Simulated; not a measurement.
# Sb2Pt3: a trial structure relaxed, part 4 of 4

Aim: relax Sb2Pt3 from this start, structure listed in a database for this formula (Ibam, No. 72), and see where it ends.

DFT PBE, scalar-relativistic, plane waves, PAW. Earlier steps stand in the parts before.

## 5. Variant: occupations.method methfessel_paxton, occupations.width 0.005

File input.yaml:

```yaml
crystal:
  lattice:
    - [-3.288294041, 5.5628878536, 2.6977592384]
    - [3.288294041, -5.5628878536, 2.6977592384]
    - [3.288294041, 5.5628878536, -2.6977592384]
  atoms:
    - { symbol: Sb, position: [0.344469771, 0.2610257009, 0.6054954718] }
    - { symbol: Sb, position: [0.655530229, 0.7389742991, 0.3945045282] }
    - { symbol: Sb, position: [0.155530229, 0.7610257009, 0.9165559299] }
    - { symbol: Sb, position: [0.844469771, 0.2389742991, 0.0834440701] }
    - { symbol: Pt, position: [0.8913254247, 0.628884624, 0.5202100487] }
    - { symbol: Pt, position: [0.1086745753, 0.371115376, 0.4797899513] }
    - { symbol: Pt, position: [0.3913254247, 0.871115376, 0.2624408007] }
    - { symbol: Pt, position: [0.6086745753, 0.128884624, 0.7375591993] }
    - { symbol: Pt, position: [0.75, 0.75, 0.0] }
    - { symbol: Pt, position: [0.25, 0.25, 0.0] }
basis:
  ecutwfc: 420
kpoints:
  mp_grid: { grid: [10, 10, 10] }
hamiltonian:
  xc: pbe
scf:
  occupations: { method: methfessel_paxton, width: 0.005 }
output:
  forces: true
  eigenvalues: true
  stress: true
```

The run is started by

```console
$ dft run input.yaml --threads 4 --pin off --max-ram 8192MiB --backend cpu --events-out ev --progress --plain --runs-dir out
```

The log of the run, cut to the lines that bear on the results:

```text
Warning: RAYON_NUM_THREADS=4 ignored (pool sized by the plan → 4); use --threads N
[...]
Pseudopotentials: kind: paw
Pseudopotential: Sb, paw, valence charge 15, recommended cutoff 420 eV (normal), Sb.paw
Pseudopotential: Pt, paw, valence charge 18, recommended cutoff 420 eV (normal), Pt.paw
Functional definition: PBE
[...]
Crystal: 10 atoms, lattice volume = 197.394 Å³
[...]
  atom   5  Pt    -0.00222728    -0.00256247     0.00000000
  atom   6  Pt     0.00222728     0.00256247     0.00000000
  atom   7  Pt     0.00222728    -0.00256247     0.00000000
  atom   8  Pt    -0.00222728     0.00256247     0.00000000
[...]
--- Stress (GPa, compression-positive) ---
        0.029465       0.000000       0.000000
        0.000000      -0.004510      -0.000000
        0.000000      -0.000000       0.030373
  P = ⅓ Tr σ = 0.0184 GPa (0.184 kbar)
--- Band table (eV; the first three rows and the last of 171) ---
[...]
```

Wall time 46 s (4 threads of Arm Neoverse V1, shared host); peak memory 2.3 GiB.

| run | ending | energy change | pressure (GPa) | gap (eV) | force (eV/Å) | cycles | time |
| --- | --- | --- | --- | --- | --- | --- | --- |
| step 4 | converged | 0 | 0.0 | 0.00 | 0.00 | - | 4.8 min |
| variant | converged | 0.0 meV/atom (σ→0) | 0.0 | 0.00 | 0.00 | 7 | 46 s |

Changing the smearing leaves the energy as it was (0.0 meV/atom).

## 6. Results

This closing draws on all 4 parts. Changes of volume or cell count from the first structure of part 1.

Formation energies count from the elements, computed with the same settings in runs not shown here.

```
                          quantity                                                                       value
               cell (conventional)  a = 6.577 Å, b = 11.126 Å, c = 5.396 Å, α = 90.00°, β = 90.00°, γ = 90.00°
                       space group                                                               Ibam (No. 72)
                            volume                                                               19.74 Å³/atom
                   gap on the mesh                                                                none (metal)
formation energy from the elements                                                              -0.344 eV/atom
```

What this shows: The space group stayed Ibam, and from the first guess the volume went from 19.28 to 19.74 Å³/atom. With -0.34 eV/atom it lies under the elements, which doesn't yet make it stable against other compounds of them. Spin-orbit coupling is left out for Pt, Sb.
